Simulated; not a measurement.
# CH₄BNO: one molecule under many settings

How do the results and run time of CH₄BNO respond when the settings are drawn wide?

Method: the settings change from run to run; program: unnamed code, Gaussian basis.

## (1) The molecule

An earlier PBE0-D4 in a triple-zeta def2 set relaxation fixed the geometry.

8 atoms, charge 0, spin multiplicity 1.

Atoms are counted from 1 here; the program's logs count them from 0.

Bond lengths: B1–C2 1.557 Å, B1–N3 1.674 Å, B1–H5 1.199 Å, B1–H6 1.198 Å, C2–N3 1.265 Å, C2–O4 1.310 Å, N3–H7 1.011 Å, O4–H8 0.969 Å. Angles: C2–B1–N3 45.9°, C2–B1–H5 118.7°, C2–B1–H6 118.7°, N3–B1–H5 115.0°, N3–B1–H6 115.0°, H5–B1–H6 120.6°, B1–C2–N3 71.9°, B1–C2–O4 154.2°, N3–C2–O4 133.8°, B1–N3–C2 62.1°, B1–N3–H7 163.0°, C2–N3–H7 134.9°, C2–O4–H8 110.7°.

Coordinates:

```
B    -0.37531    1.10203   -0.31218
C    -0.28099   -0.40563    0.06516
N     0.89137    0.06978    0.05216
O    -0.77584   -1.59343    0.31165
H    -0.46781    1.40113   -1.46907
H    -0.64487    1.89454    0.54552
H     1.81492   -0.30473    0.22394
H    -0.06937   -2.22078    0.52703
```

## (2) r2SCAN50/aug-cc-pVTZ

This run has D3(BJ) with three-body dispersion, high accuracy, the search for lower states set to light.

in.yaml

```yaml
crystal:
  periodic: [false, false, false]
  atoms:
    - {symbol: B, position_ang: [-0.375313, 1.102030, -0.312180]}
    - {symbol: C, position_ang: [-0.280987, -0.405628, 0.065162]}
    - {symbol: N, position_ang: [0.891374, 0.069776, 0.052159]}
    - {symbol: O, position_ang: [-0.775837, -1.593434, 0.311645]}
    - {symbol: H, position_ang: [-0.467814, 1.401130, -1.469074]}
    - {symbol: H, position_ang: [-0.644866, 1.894540, 0.545519]}
    - {symbol: H, position_ang: [1.814916, -0.304735, 0.223936]}
    - {symbol: H, position_ang: [-0.069370, -2.220780, 0.527033]}
basis:
  gaussian: {orbitals: aug-cc-pVTZ}
hamiltonian: {xc: {name: r2SCAN50}, dispersion: d3bjatm}
accuracy: high
scf: {lower_state_search: light}
output: {forces: true}
```

Launch:

```sh
$ dft run in.yaml --threads 2 --pin off --events-out ev --progress --plain --max-ram 4352MiB
```

Standard output, shortened:

```text
Functional definition: r2SCAN50
  name "r2SCAN50"
  cite "Bursch, Neugebauer, Ehlert & Grimme, J. Chem. Phys. 156, 134105 (2022) doi:10.1063/5.0086040"
  cite "Furness, Kaplan, Ning, Perdew & Sun, J. Phys. Chem. Lett. 11, 8208 (2020) doi:10.1021/acs.jpclett.0c02405"
  cite "Furness, Kaplan, Ning, Perdew & Sun, J. Phys. Chem. Lett. 11, 9248 (2020) doi:10.1021/acs.jpclett.0c03077"
  parent r2scan
[...]
4162 factors; integrals over basis functions are off by at most 3.2e-9 eV
[...]
mean field -5311.88269908 eV, -195.2080886677 hartree, gradient 9.0e-8 eV, S^2 0.000000; 0 other end points of the search recorded, 0 dependent functions left out
[...]
reference -5311.88270016 eV, -195.2080887074 hartree; 15, 15 occupied and 261, 261 virtual orbitals, 4162 factors
Total energy: -5311.92075623 eV, -195.2094872424 hartree
Atom 0 at    -0.375313     1.102030    -0.312180 Å, force     0.060066    -0.033574     0.013620 eV/Å
Atom 1 at    -0.280987    -0.405628     0.065162 Å, force     0.406026    -0.076039     0.054120 eV/Å
Atom 2 at     0.891374     0.069776     0.052159 Å, force    -0.393911    -0.367503     0.054306 eV/Å
Atom 3 at    -0.775837    -1.593434     0.311645 Å, force     0.862375     0.099662     0.051589 eV/Å
Atom 4 at    -0.467814     1.401130    -1.469074 Å, force     0.019195    -0.064010     0.223812 eV/Å
Atom 5 at    -0.644866     1.894540     0.545519 Å, force     0.053150    -0.158799    -0.162891 eV/Å
Atom 6 at     1.814916    -0.304735     0.223936 Å, force    -0.471566     0.127509    -0.072019 eV/Å
Atom 7 at    -0.069370    -2.220780     0.527033 Å, force    -0.535336     0.472754    -0.162537 eV/Å
Dipole moment:     0.521593    -0.714207     0.220169 e Å
```


Largest force 0.870 eV/Å, dipole 4.38 D.

## (3) HSE06/aug-cc-pVDZ

Set apart from the defaults: atoms shaken by 0.15 Å, D4 dispersion.

in.yaml

```yaml
crystal:
  periodic: [false, false, false]
  atoms:
    - {symbol: B, position_ang: [-0.425142, 1.015475, -0.671426]}
    - {symbol: C, position_ang: [-0.349899, -0.380161, 0.385597]}
    - {symbol: N, position_ang: [0.863780, 0.094085, 0.219029]}
    - {symbol: O, position_ang: [-0.913604, -1.616991, 0.261746]}
    - {symbol: H, position_ang: [-0.385634, 1.399808, -1.473405]}
    - {symbol: H, position_ang: [-0.438775, 1.856391, 0.583734]}
    - {symbol: H, position_ang: [2.016652, -0.499354, 0.405663]}
    - {symbol: H, position_ang: [0.095796, -2.142509, 0.341063]}
basis:
  gaussian: {orbitals: aug-cc-pVDZ}
hamiltonian: {xc: {name: HSE06}, dispersion: d4}
output: {forces: true}
```

Same command.

Standard output, shortened:

```text
Functional definition: HSE06
  name "HSE06"
  cite "Heyd, Scuseria & Ernzerhof, J. Chem. Phys. 118, 8207 (2003) doi:10.1063/1.1564060"
  cite "Krukau, Vydrov, Izmaylov & Scuseria, J. Chem. Phys. 125, 224106 (2006) doi:10.1063/1.2404663"
  cite "Heyd & Scuseria, J. Chem. Phys. 120, 7274 (2004) doi:10.1063/1.1668634"
  cite "Ernzerhof & Perdew, J. Chem. Phys. 109, 3313 (1998) doi:10.1063/1.476928"
  cite "Perdew, Burke & Ernzerhof, Phys. Rev. Lett. 77, 3865 (1996) doi:10.1103/PhysRevLett.77.3865"
  parent pbe
[...]
  # The whole range is PBE's own exchange, as in plane waves. The composition of these papers is wPBEh.
[...]
1095 factors; their error is unknown
186 factors; integrals over basis functions are off by at most 1.1e-6 eV
[...]
mean field -5302.25842388 eV, -194.8544030776 hartree, gradient 2.8e-5 eV, S^2 0.000000; 0 other end points of the search recorded, 0 dependent functions left out
[...]
reference -5302.25850938 eV, -194.8544062197 hartree; 15, 15 occupied and 113, 113 virtual orbitals, 1095 factors
Total energy: -5302.35048172 eV, -194.8577861411 hartree
Atom 0 at    -0.425142     1.015475    -0.671426 Å, force     0.216469    -5.779730    22.809303 eV/Å
Atom 1 at    -0.349899    -0.380161     0.385597 Å, force     0.150076     1.171002    -5.443874 eV/Å
Atom 2 at     0.863780     0.094085     0.219029 Å, force     2.174898    -3.095627     1.602280 eV/Å
Atom 3 at    -0.913604    -1.616991     0.261746 Å, force     6.280672    -0.659388     1.773809 eV/Å
Atom 4 at    -0.385634     1.399808    -1.473405 Å, force     0.445933     6.356010   -16.152757 eV/Å
Atom 5 at    -0.438775     1.856391     0.583734 Å, force    -0.589204    -0.546483    -3.362801 eV/Å
Atom 6 at     2.016652    -0.499354     0.405663 Å, force    -4.328516     1.673619    -0.919380 eV/Å
Atom 7 at     0.095796    -2.142509     0.341063 Å, force    -4.350328     0.880596    -0.306579 eV/Å
Dipole moment:     0.461279    -0.643835    -0.034210 e Å
```


Largest force 23.531 eV/Å, dipole 3.81 D.

## (4) PBE0-DH/STO-3G

Set apart from the defaults: unrestricted orbitals, atoms shaken by 0.03 Å, a grid of angular degree 11.

in.yaml

```yaml
crystal:
  periodic: [false, false, false]
  atoms:
    - {symbol: B, position_ang: [-0.377893, 1.147069, -0.254713]}
    - {symbol: C, position_ang: [-0.284346, -0.398798, 0.069089]}
    - {symbol: N, position_ang: [0.915356, 0.073159, 0.043262]}
    - {symbol: O, position_ang: [-0.814154, -1.589930, 0.301305]}
    - {symbol: H, position_ang: [-0.428700, 1.435353, -1.452075]}
    - {symbol: H, position_ang: [-0.664078, 1.908351, 0.548319]}
    - {symbol: H, position_ang: [1.804557, -0.317561, 0.223666]}
    - {symbol: H, position_ang: [-0.034760, -2.240464, 0.583195]}
basis:
  gaussian: {orbitals: STO-3G, final_grid: {core_spheres: 5, valence_spheres: 4, degree: 11}}
magnetization: {spin_polarized: true, initial_magnetization: 0}
hamiltonian: {xc: {name: PBE0-DH}}
output: {forces: true}
```

Launched as before.

Standard output, shortened:

```text
Functional definition: PBE0-DH
  name "PBE0-DH"
  cite "Brémond & Adamo, J. Chem. Phys. 135, 024106 (2011) doi:10.1063/1.3604569"
  cite "Perdew, Burke & Ernzerhof, Phys. Rev. Lett. 77, 3865 (1996) doi:10.1103/PhysRevLett.77.3865"
[...]
336 factors; integrals over basis functions are off by at most 1.1e-4 eV
[...]
mean field -5236.09989090 eV, -192.4231218346 hartree, gradient 4.2e-6 eV, S^2 0.000000; 0 other end points of the search recorded, 0 dependent functions left out
4 core orbitals not correlated: weight in the atoms' cores, before any rotation towards them, 1.000 or more for the frozen orbitals, at most 0.000 for the correlated occupied ones
reference -5236.09991265 eV, -192.4231226340 hartree; 11, 11 occupied and 9, 9 virtual orbitals, 336 factors
second order -7.66303330 eV of doubles, -0.00000000 eV of singles
[...]
Total energy: -5237.05779182 eV, -192.4583240439 hartree
Atom 0 at    -0.377893     1.147069    -0.254713 Å, force     1.524335    -1.678829    -2.570458 eV/Å
Atom 1 at    -0.284346    -0.398798     0.069089 Å, force    -0.585655     1.240474    -0.234560 eV/Å
Atom 2 at     0.915356     0.073159     0.043262 Å, force    -2.797985     3.048538    -0.658353 eV/Å
Atom 3 at    -0.814154    -1.589930     0.301305 Å, force     0.490848    -2.758902     0.941049 eV/Å
Atom 4 at    -0.428700     1.435353    -1.452075 Å, force    -0.063655    -0.252149     1.849746 eV/Å
Atom 5 at    -0.664078     1.908351     0.548319 Å, force    -0.067229     0.488484     0.707182 eV/Å
Atom 6 at     1.804557    -0.317561     0.223666 Å, force     2.766541    -1.287009     0.611954 eV/Å
Atom 7 at    -0.034760    -2.240464     0.583195 Å, force    -1.267201     1.199392    -0.646561 eV/Å
Dipole moment:     0.491141    -0.760228     0.265064 e Å
```


Largest force 4.190 eV/Å, dipole 4.53 D, ⟨S²⟩ 0.000.

## (5) PBE0/def2-SVP

Set apart from the defaults: charge +1, multiplicity 2, coordinates scaled by 1.05, a grid of angular degree 11, D3(BJ) with three-body dispersion, relativity set to scalar.

in.yaml

```yaml
crystal:
  periodic: [false, false, false]
  atoms:
    - {symbol: B, position_ang: [-0.394079, 1.157131, -0.327790]}
    - {symbol: C, position_ang: [-0.295036, -0.425909, 0.068420]}
    - {symbol: N, position_ang: [0.935942, 0.073265, 0.054767]}
    - {symbol: O, position_ang: [-0.814629, -1.673105, 0.327227]}
    - {symbol: H, position_ang: [-0.491205, 1.471187, -1.542528]}
    - {symbol: H, position_ang: [-0.677109, 1.989267, 0.572795]}
    - {symbol: H, position_ang: [1.905661, -0.319971, 0.235132]}
    - {symbol: H, position_ang: [-0.072839, -2.331819, 0.553385]}
basis:
  gaussian: {orbitals: def2-SVP, final_grid: {core_spheres: 5, valence_spheres: 4, degree: 11}}
total_charge: 1
magnetization: {spin_polarized: true, initial_magnetization: 1}
hamiltonian: {xc: {name: PBE0}, dispersion: d3bjatm, pseudopotentials: {relativity: scalar}}
output: {forces: true}
```

The command is unchanged.

Standard output, shortened:

```text
Functional definition: PBE0
  name "PBE0"
  cite "Adamo & Barone, J. Chem. Phys. 110, 6158 (1999) doi:10.1063/1.478522"
  cite "Perdew, Burke & Ernzerhof, Phys. Rev. Lett. 77, 3865 (1996) doi:10.1103/PhysRevLett.77.3865"
  parent pbe
[...]
773 factors; integrals over basis functions are off by at most 1.4e-3 eV
[...]
mean field -5296.25299474 eV, -194.6337076275 hartree, gradient 7.6e-6 eV, S^2 0.766918; 2 other end points of the search recorded, 0 dependent functions left out
[...]
reference -5296.25302034 eV, -194.6337085683 hartree; 15, 14 occupied and 61, 62 virtual orbitals, 773 factors
Total energy: -5296.34949219 eV, -194.6372538433 hartree
Relativity: scalar
Atom 0 at    -0.394079     1.157131    -0.327790 Å, force     1.293695    -3.873688     1.062425 eV/Å
Atom 1 at    -0.295036    -0.425909     0.068420 Å, force    -1.845931    -1.852201     0.289506 eV/Å
Atom 2 at     0.935942     0.073265     0.054767 Å, force    -0.489856     0.630862    -0.202559 eV/Å
Atom 3 at    -0.814629    -1.673105     0.327227 Å, force     3.022331     3.240682    -0.525493 eV/Å
Atom 4 at    -0.491205     1.471187    -1.542528 Å, force     0.080887     0.293062     0.386720 eV/Å
Atom 5 at    -0.677109     1.989267     0.572795 Å, force     0.154007     0.085483    -0.458129 eV/Å
Atom 6 at     1.905661    -0.319971     0.235132 Å, force    -1.048132     0.484410    -0.208185 eV/Å
Atom 7 at    -0.072839    -2.331819     0.553385 Å, force    -1.167002     0.991391    -0.344284 eV/Å
Dipole moment:     0.568306     0.020495     0.044604 e Å
```


Largest force 4.462 eV/Å, ⟨S²⟩ 0.767.

[end of part 1 of 2]

Time and hardware: 9 timed runs behind this (inputs of 8 atoms) took 0.35 to 32 s of wall time each (median 2 s), on 2 threads of AMD EPYC 9B14. The hosts were shared with other jobs. The program was a development build.
